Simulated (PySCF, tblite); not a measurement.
# C₅H₁₁NO: infrared bands and NMR shifts

Wanted: the infrared bands and NMR shifts of C₅H₁₁NO (`CCCCC(N)=O`), by calculation.

Programs: tblite 0.8.0 and PySCF 2.14.0, with density-fitted response routines of our own. Each step states its level of theory. These are calculated values for one molecule in the gas phase, unless marked as measured. Atoms are numbered from 0 throughout.

### 1 Starting geometry

18 atoms, charge 0, multiplicity 1; geometry from: GFN2-xTB.

Bonds of the start (Å): C0–C1 1.52, C1–C2 1.53, C2–C3 1.53, C3–C4 1.52, C4–N5 1.36, C4–O6 1.21, C0–H7 1.09, C0–H8 1.09, C0–H9 1.09, C1–H10 1.09, C1–H11 1.09, C2–H12 1.09, C2–H13 1.09, C3–H14 1.09, C3–H15 1.09, N5–H16 1.00, N5–H17 1.01.

### 2 Harmonic vibrations with GFN2-xTB

What the job is given:

```
{"job": {"kind": "ir", "xc": "GFN2-xTB", "basis": "xTB"}, "charge": 0, "multiplicity": 1}
C     -2.860415     0.123864     0.362795
C     -1.585287    -0.360165    -0.316589
C     -0.336952     0.245792     0.318380
C      0.938407    -0.240961    -0.362904
C      2.183828     0.359583     0.267697
N      3.337176    -0.056214    -0.315304
O      2.178644     1.131738     1.196742
H     -2.856850    -0.146481     1.416311
H     -3.736086    -0.322079    -0.104021
H     -2.944467     1.205762     0.288426
H     -1.617331    -0.094436    -1.376293
H     -1.531622    -1.450007    -0.251973
H     -0.294321    -0.015089     1.377011
H     -0.378958     1.334384     0.256265
H      1.008423    -1.329851    -0.294749
H      0.924851     0.027135    -1.422747
H      3.348550    -0.697129    -1.087598
H      4.213651     0.290471     0.036895
```

**Question.** This job is followed by: GIAO PBE0/pcSseg-1 NMR shielding, non-relativistic, gas phase. Predict these results of the whole session: strongest single infrared mode (GFN2-xTB); zero-point energy (GFN2-xTB); 13C shifts against TMS (PBE0/pcSseg-1); 1H shifts against TMS (PBE0/pcSseg-1, means over atoms taken as alike); 15N shifts against NH3 (PBE0/pcSseg-1); 17O shifts against H2O (PBE0/pcSseg-1).

As calculated:

```
                                                              quantity                                                                      value
                             strongest single infrared mode (GFN2-xTB)                                                      1773 cm⁻¹, 477 km/mol
                                          zero-point energy (GFN2-xTB)                                                              97.8 kcal/mol
                                13C shifts against TMS (PBE0/pcSseg-1)                                          172.6, 37.9, 30.7, 27.5, 17.1 ppm
1H shifts against TMS (PBE0/pcSseg-1, means over atoms taken as alike)                                     4.68, 4.53, 2.01, 1.56, 1.18, 1.10 ppm
                                15N shifts against NH3 (PBE0/pcSseg-1)                                                                  113.2 ppm
                                17O shifts against H2O (PBE0/pcSseg-1)                                                                  420.8 ppm
                              measured, and computed on the same scale  H14 δ 2.22, 2.01; H12 δ 1.60, 1.56; H10 δ 1.37, 1.18; H7 δ 0.93, 1.10 ppm
```

What this shows: No mode is imaginary among the 48: a minimum at this level. The strongest single mode, at 1773 cm⁻¹, moves mainly C4 and O6. Unscaled tight-binding wavenumbers are off by several per cent, some by more. Its intensities can rank the bands wrongly. At PBE0/pcSseg-1: The largest span, 741 ppm, is at O6, where the paramagnetic term is -488 ppm. Against the measured 1H shifts the unscaled results are off by 0.15 ppm on average (signed mean -0.07, 4 signals). Vibration, temperature and solvent are missing from the calculation, and it holds one conformer, so part of the miss against the measured shifts is not the functional's.

**Sources of the measured values.**

From Pretsch, Buehlmann, Badertscher, Structure Determination of Organic Compounds, 4th ed. (2009), for a solution: 1H shift of H14, H15 against TMS 2.22 ppm; 1H shift of H12, H13 against TMS 1.6 ppm; 1H shift of H10, H11 against TMS 1.37 ppm; 1H shift of H7, H8, H9 against TMS 0.93 ppm.

Timing: one of the runs behind this, the PBE0/pcSseg-1 NMR shielding run (18 atoms in its input), needed 18 s of wall time on one thread (processor not recorded).
